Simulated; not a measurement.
# CaMg: a line through an energy map, part 2 of 2

One line of a two-coordinate grid on CaMg (Pm-3m, No. 221; 2 atoms in the cell): c/a of the conventional cell is varied, at volume per atom = 33.43 Å³.

DFT PBEsol, scalar-relativistic, plane waves, PAW. The steps go on from the part before.

**8. Point (33.43 Å³, 1.232)**

File input.yaml:

```yaml
crystal:
  lattice:
    - [3.7859269482, 0.0, 0.0]
    - [0.0, 3.7859269482, 0.0]
    - [0.0, 0.0, 4.6642620002]
  atoms:
    - { symbol: Ca, position: [0.0, 0.0, 0.0] }
    - { symbol: Mg, position: [0.5, 0.5, 0.5] }
basis:
  ecutwfc: 520.0
kpoints:
  mp_grid: { grid: [12, 12, 12] }
hamiltonian:
  xc: pbesol
scf:
  occupations: { method: gaussian, width: 0.15 }
output:
  forces: true
  stress: true
  eigenvalues: true
```

Run with:

```bash
dft run input.yaml --threads 1 --pin off --max-ram 2048MiB --backend cpu --events-out ev --progress --plain --runs-dir out
```

The program printed (excerpt; [...] marks lines left out):

```text
Warning: RAYON_NUM_THREADS=1 ignored (pool sized by the plan → 1); use --threads N
[...]
Pseudopotentials: kind: paw
Pseudopotential: Ca, paw, valence charge 10, recommended cutoff 420 eV (normal), Ca.paw
Pseudopotential: Mg, paw, valence charge 10, recommended cutoff 420 eV (normal), Mg.paw
Functional definition: PBEsol
[...]
Crystal: 2 atoms, lattice volume = 66.854 Å³
Basis set: ecut = 520 eV, 1765 PW (Γ), exchange–correlation on 60×60×72 points (8 copies of the dense FFT grid, shifted against one another)
Bands: 14, of which v1, the nominal top of the filled ones, is band 10 counted from 1 (9 counted from 0)
Symmetry: 16 space group operations
Space group: P4/mmm (ITA 123), of the structure as read, at distance tolerance 4.1e-5 Å
k-points: 196 of 1728
[...]
SCF iter   1: F=—  HF=-3705.891468 eV  |F-HF|=—  |Δ(HF+E_count)|=         —  Δρ=1.92e-3  dr2=2.96e-3  ethr=1.77e-3  ⟨swp⟩=6.3  Hψ=17346  notcnv=0
[...]
SCF iter   6: F=-3705.890543 eV  HF=-3705.890543 eV  |F-HF|=2.70e-8  |Δ(HF+E_count)|=   2.39e-7  Δρ=5.40e-6  dr2=4.51e-8  ethr=5.00e-10  ⟨swp⟩=6.0  Hψ=14146  notcnv=0
[...]
SCF converged after 6 iterations
Free energy (F): -3705.890543 eV
[...]
E sigma→0 (E₀):  -3705.880812 eV
Entropy (-TS):   -0.019463 eV (-9.731 meV/atom)
Fermi energy:    4.760168 eV
[...]
--- Forces (eV/Å), atoms counted from 1 ---
  atom   1  Ca     0.00000000    -0.00000000     0.00000000
  atom   2  Mg     0.00000000     0.00000000     0.00000000
[...]
--- Stress (GPa, compression-positive) ---
       -1.776075       0.000000       0.000000
        0.000000      -1.776075       0.000000
        0.000000       0.000000      -2.797384
  P = ⅓ Tr σ = -2.1165 GPa (-21.165 kbar)
--- Band table (eV; the first three rows and the last of 196) ---
  k-point 0: bands = ["-70.8908", "-37.8328", "-37.8328", "-37.8301", "-36.7959", "-17.8661", "-17.8239", "-17.8239", "-0.2228", "5.3124", "5.9589", "6.4295", "8.2728", "8.2728"]
[...]
```

Run time: 4 s. Hardware: 1 thread of AMD EPYC 9R45 (Zen 5), shared host; peak memory 0.57 GiB.

On the map this point reads 41 meV/atom.

**9. Grid point (33.43 Å³, 1.321)**

input.yaml: that of step 8 with these lines changed.

```diff
@@ -2,5 +2,5 @@
   lattice:
-    - [3.7859269482, 0.0, 0.0]
-    - [0.0, 3.7859269482, 0.0]
-    - [0.0, 0.0, 4.6642620002]
+    - [3.699199381, 0.0, 0.0]
+    - [0.0, 3.699199381, 0.0]
+    - [0.0, 0.0, 4.8855326224]
   atoms:
```

Run with:

```bash
dft run input.yaml --threads 1 --pin off --max-ram 2048MiB --backend cpu --events-out ev --progress --plain --runs-dir out
```

The program printed (excerpt; [...] marks lines left out):

```text
[...]
SCF converged after 6 iterations
Free energy (F): -3705.866936 eV
[...]
E sigma→0 (E₀):  -3705.856592 eV
Entropy (-TS):   -0.020686 eV (-10.343 meV/atom)
Fermi energy:    4.770658 eV
[...]
--- Forces (eV/Å), atoms counted from 1 ---
  atom   1  Ca     0.00000000    -0.00000000     0.00000000
  atom   2  Mg     0.00000000     0.00000000     0.00000000
[...]
--- Stress (GPa, compression-positive) ---
       -1.604059       0.000000       0.000000
        0.000000      -1.604059       0.000000
        0.000000       0.000000      -2.997038
  P = ⅓ Tr σ = -2.0684 GPa (-20.684 kbar)
--- Band table (eV; the first three rows and the last of 196) ---
  k-point 0: bands = ["-70.8992", "-37.8419", "-37.8419", "-37.8363", "-36.8015", "-17.8760", "-17.8163", "-17.8163", "-0.2253", "5.0654", "5.8731", "5.9933", "8.3039", "8.3039"]
[...]
```

It took 3.7 s on 1 thread of AMD EPYC 9R45 (Zen 5), shared host; peak memory 0.57 GiB.

That is 53 meV/atom from the zero.

**10. Point (33.43 Å³, 1.416)**

input.yaml: that of step 9 with these lines changed.

```diff
@@ -2,5 +2,5 @@
   lattice:
-    - [3.699199381, 0.0, 0.0]
-    - [0.0, 3.699199381, 0.0]
-    - [0.0, 0.0, 4.8855326224]
+    - [3.6144467401, 0.0, 0.0]
+    - [0.0, 3.6144467401, 0.0]
+    - [0.0, 0.0, 5.1173336946]
   atoms:
```

Run with:

```bash
dft run input.yaml --threads 1 --pin off --max-ram 2048MiB --backend cpu --events-out ev --progress --plain --runs-dir out
```

The program printed (excerpt; [...] marks lines left out):

```text
Warning: RAYON_NUM_THREADS=1 ignored (pool sized by the plan → 1); use --threads N
[...]
[... 4 set-up lines as earlier in the session ...]
[...]
Crystal: 2 atoms, lattice volume = 66.854 Å³
Basis set: ecut = 520 eV, 1827 PW (Γ), exchange–correlation on 54×54×80 points (8 copies of the dense FFT grid, shifted against one another)
Bands: 14, of which v1, the nominal top of the filled ones, is band 10 counted from 1 (9 counted from 0)
[... 2 set-up lines as earlier in the session ...]
k-points: 196 of 1728
[...]
SCF iter   1: F=—  HF=-3705.838467 eV  |F-HF|=—  |Δ(HF+E_count)|=         —  Δρ=2.09e-3  dr2=3.75e-3  ethr=1.77e-3  ⟨swp⟩=6.9  Hψ=18080  notcnv=0
[...]
SCF iter   6: F=-3705.837495 eV  HF=-3705.837495 eV  |F-HF|=6.48e-8  |Δ(HF+E_count)|=   5.06e-7  Δρ=7.49e-6  dr2=9.35e-8  ethr=5.00e-10  ⟨swp⟩=3.4  Hψ=11343  notcnv=0
[...]
SCF converged after 6 iterations
Free energy (F): -3705.837495 eV
[...]
E sigma→0 (E₀):  -3705.826731 eV
Entropy (-TS):   -0.021528 eV (-10.764 meV/atom)
Fermi energy:    4.782287 eV
[...]
--- Forces (eV/Å), atoms counted from 1 ---
  atom   1  Ca    -0.00000000    -0.00000000     0.00000000
  atom   2  Mg     0.00000000    -0.00000000    -0.00000000
[...]
--- Stress (GPa, compression-positive) ---
       -1.473654      -0.000000       0.000000
       -0.000000      -1.473654       0.000000
        0.000000       0.000000      -3.165003
  P = ⅓ Tr σ = -2.0374 GPa (-20.374 kbar)
--- Band table (eV; the first three rows and the last of 196) ---
  k-point 0: bands = ["-70.9168", "-37.8606", "-37.8606", "-37.8502", "-36.8037", "-17.8795", "-17.8035", "-17.8035", "-0.2287", "4.7926", "5.3802", "6.0138", "8.3675", "8.3675"]
[...]
```

It took 3.7 s on 1 thread of AMD EPYC 9R45 (Zen 5), shared host; peak memory 0.58 GiB.

On the map this point reads 68 meV/atom.

**11. The same system, input altered**

input.yaml: that of step 10 with these lines changed.

```diff
@@ -11,3 +11,3 @@
 kpoints:
-  mp_grid: { grid: [12, 12, 12] }
+  mp_grid: { grid: [12, 12, 12], kspacing: 0.3 }
 hamiltonian:
@@ -16,5 +16,6 @@
   occupations: { method: gaussian, width: 0.15 }
+  max_iter: 75
 output:
   forces: true
+  eigenvalues: true
   stress: true
-  eigenvalues: true
```

Run with:

```bash
dft run input.yaml --threads 1 --pin off --max-ram 2048MiB --backend cpu --events-out ev --progress --plain --runs-dir out
```

The program printed:

```text
Error: invalid value for `kpoints.mp_grid.kspacing`: mutually exclusive with `grid` — set one or the other
```

Wall time 0.08 s (1 thread of AMD EPYC 9R45 (Zen 5), shared host); peak memory 0.11 GiB.

**12. Diagnosis**

The program refused the input before any cycle. It says: «invalid value for `kpoints.mp_grid.kspacing`: mutually exclusive with `grid` — set one or the other»

Look at the input: kpoints.mp_grid.kspacing is 0.3. No mesh follows from the k-point block as it stands.

Remedy: delete kpoints.mp_grid.kspacing.

**13. The run at (33.43 Å³, 1.518)**

input.yaml: that of step 10 with these lines changed.

```diff
@@ -2,5 +2,5 @@
   lattice:
-    - [3.6144467401, 0.0, 0.0]
-    - [0.0, 3.6144467401, 0.0]
-    - [0.0, 0.0, 5.1173336946]
+    - [3.5316730202, 0.0, 0.0]
+    - [0.0, 3.5316730202, 0.0]
+    - [0.0, 0.0, 5.3600201428]
   atoms:
@@ -20 +20,5 @@
   eigenvalues: true
+  write_density: true
+  write_potential: true
+  elf: true
+  volumetric_format: npy
```

Run with:

```bash
dft run input.yaml --threads 1 --pin off --max-ram 2048MiB --backend cpu --events-out ev --progress --plain --runs-dir out
```

The program printed:

```text
[... 31 lines left out ...]
SCF 1 converged in 6 iterations: F = -3705.798691 eV  dr2 = 5.86e-8
SCF converged after 6 iterations
Free energy (F): -3705.798691 eV
Harris-Foulkes:  -3705.798691 eV  (|F-HF|=1.56e-8)
Internal energy: -3705.778181 eV  (E = F + TS)
E sigma→0 (E₀):  -3705.788436 eV
Entropy (-TS):   -0.020510 eV (-10.255 meV/atom)
Fermi energy:    4.798184 eV
--- Per-component energies (eV) ---
  E_band       = -538.101512
  E_kinetic    = 349.703165
  E_local      = -2538.861617  (includes V_loc(G=0)·N_el)
  E_nonlocal   = 161.246843
  E_hartree    = 893.213486
  E_xc         = -161.839820
  E_vxc        = -203.965334  (∫ρ·V_xc dr)
  E_paw        = -1118.466156  (= ΣΔE_a)
  E_vpaw       = -92.653288  (= ΣTr[D̂ρ^β])
  E_aug_tail   = -0.000005  (compensation charges beyond the density's cutoff)
  E_ewald      = -1290.951734
  E_core_change = 0.177657  (= ΣΔE_core)
  E_smearing   = -0.020510  (= −TS)
  E_closure    = 0.000000  (closes the sum)
  Σ components = -3705.798691   (vs F -3705.798691, Δ=0.00e0)
--- Forces (eV/Å), atoms counted from 1 ---
  atom   1  Ca     0.00000000     0.00000000     0.00000000
  atom   2  Mg     0.00000000     0.00000000     0.00000000
  max |Σ_I F_I| component: 1.90e-29 eV/Å
--- Stress (GPa, compression-positive) ---
       -1.222016       0.000000       0.000000
        0.000000      -1.222016       0.000000
        0.000000       0.000000      -3.658362
  P = ⅓ Tr σ = -2.0341 GPa (-20.341 kbar)
--- Band table (eV; the first three rows and the last of 196) ---
  k-point 0: bands = ["-70.9425", "-37.8875", "-37.8875", "-37.8721", "-36.8076", "-17.8812", "-17.7905", "-17.7905", "-0.2324", "4.4976", "4.9478", "6.0127", "8.4562", "8.4562"]
  k-point 1: bands = ["-70.9425", "-37.8875", "-37.8875", "-37.8721", "-36.8076", "-17.8814", "-17.7905", "-17.7905", "-0.1941", "4.0576", "5.3604", "6.0186", "8.4341", "8.4341"]
  k-point 2: bands = ["-70.9425", "-37.8875", "-37.8875", "-37.8721", "-36.8076", "-17.8819", "-17.7905", "-17.7905", "-0.0804", "3.4531", "5.8783", "6.0349", "8.3770", "8.3770"]
  k-point 195: bands = ["-70.9422", "-37.8919", "-37.8919", "-37.8713", "-36.7732", "-17.9682", "-17.9682", "-17.8380", "4.5165", "4.9806", "4.9806", "6.5528", "7.5955", "7.7858"]
```

Wall time 5.3 s (1 thread of AMD EPYC 9R45 (Zen 5), shared host); peak memory 0.56 GiB.

Density in a lattice plane of the grid's cell (edges 3.53 and 5.36 Å, at 0.000 of the third edge), which holds Ca.

Ten even steps from ' ' (0.04 e/Å³) to '@' (6.94 e/Å³):
```
%%##++::                  ::++##
====::..                  ..::==
....                          ..
                                
                                
                                
                                
                                
                                
                                
                                
                                
                                
                                
                                
                                
....                          ..
====::..                  ..::==
%%##++::                  ::++##
@@@@**--..              ..--**@@
```
Columns run along the first of these edges and rows up along the second, over one cell in 16 and 20 even steps from the bottom left corner. Atoms in the plane (fractional): Ca at (0.00, 0.00).

ELF in the same plane.

Values, 12 rows by 8 columns:
```
0.85 0.84 0.41 0.06 0.18 0.06 0.41 0.84
0.61 0.41 0.08 0.14 0.34 0.14 0.08 0.41
0.05 0.05 0.14 0.38 0.50 0.38 0.14 0.05
0.16 0.23 0.39 0.52 0.57 0.52 0.39 0.23
0.30 0.35 0.46 0.56 0.60 0.56 0.46 0.35
0.31 0.36 0.47 0.57 0.60 0.57 0.47 0.36
0.30 0.35 0.46 0.56 0.60 0.56 0.46 0.35
0.16 0.23 0.39 0.52 0.57 0.52 0.39 0.23
0.05 0.05 0.14 0.38 0.50 0.38 0.14 0.05
0.61 0.41 0.08 0.14 0.34 0.14 0.08 0.41
0.85 0.84 0.41 0.06 0.18 0.06 0.41 0.84
0.75 0.85 0.60 0.06 0.12 0.06 0.60 0.85
```
Columns run along the first of these edges and rows up along the second, over one cell in 8 and 12 even steps from the bottom left corner. Atoms in the plane (fractional): Ca at (0.00, 0.00).

Both are smooth fields of the valence electrons: close to the nuclei they are not physical.

The highest ELF values outside the cores: 0.76 between the atoms, 1.9 Å from Mg.

On the map this point reads 87 meV/atom.

**14. The line in numbers**

What follows sums up all 2 parts.

| c/a of the conventional cell | step | energy (meV/atom) | slope (meV/atom per unit) | pressure (GPa) |
| --- | --- | --- | --- | --- |
| 0.870 | 3 | 42 | −367 | −2.106 |
| 0.933 | 4 | 27 | −129 | −2.181 |
| 1.000 | 5 | 24 | 0 | −2.201 |
| 1.072 | 6 | 26 | 61 | −2.190 |
| 1.149 | 7 | 33 | 97 | −2.163 |
| 1.232 | 8 | 41 | 115 | −2.117 |
| 1.321 | 9 | 53 | 147 | −2.068 |
| 1.416 | 10 | 68 | 166 | −2.037 |
| 1.518 | 13 | 87 | 223 | −2.034 |

Energies count from the relaxed crystal. Slopes come from the forces (and the stress, where the cell changes), not from differences of energies.

```
                                             run  outcome
step 11, run with kspacing 0.3 (against step 10)  refused
```

**Reading.** Along the line the energy is lowest at 1.000, 24 meV/atom from the zero. Energies and slopes round the minimum, fitted together, put the minimum at 1.0000, with a curvature of about 1100 meV/atom per (unit)². The highest point computed, at 1.518, lies 63 meV/atom above the lowest. This is one cut through a surface in two coordinates; the map's lowest point lies off it.
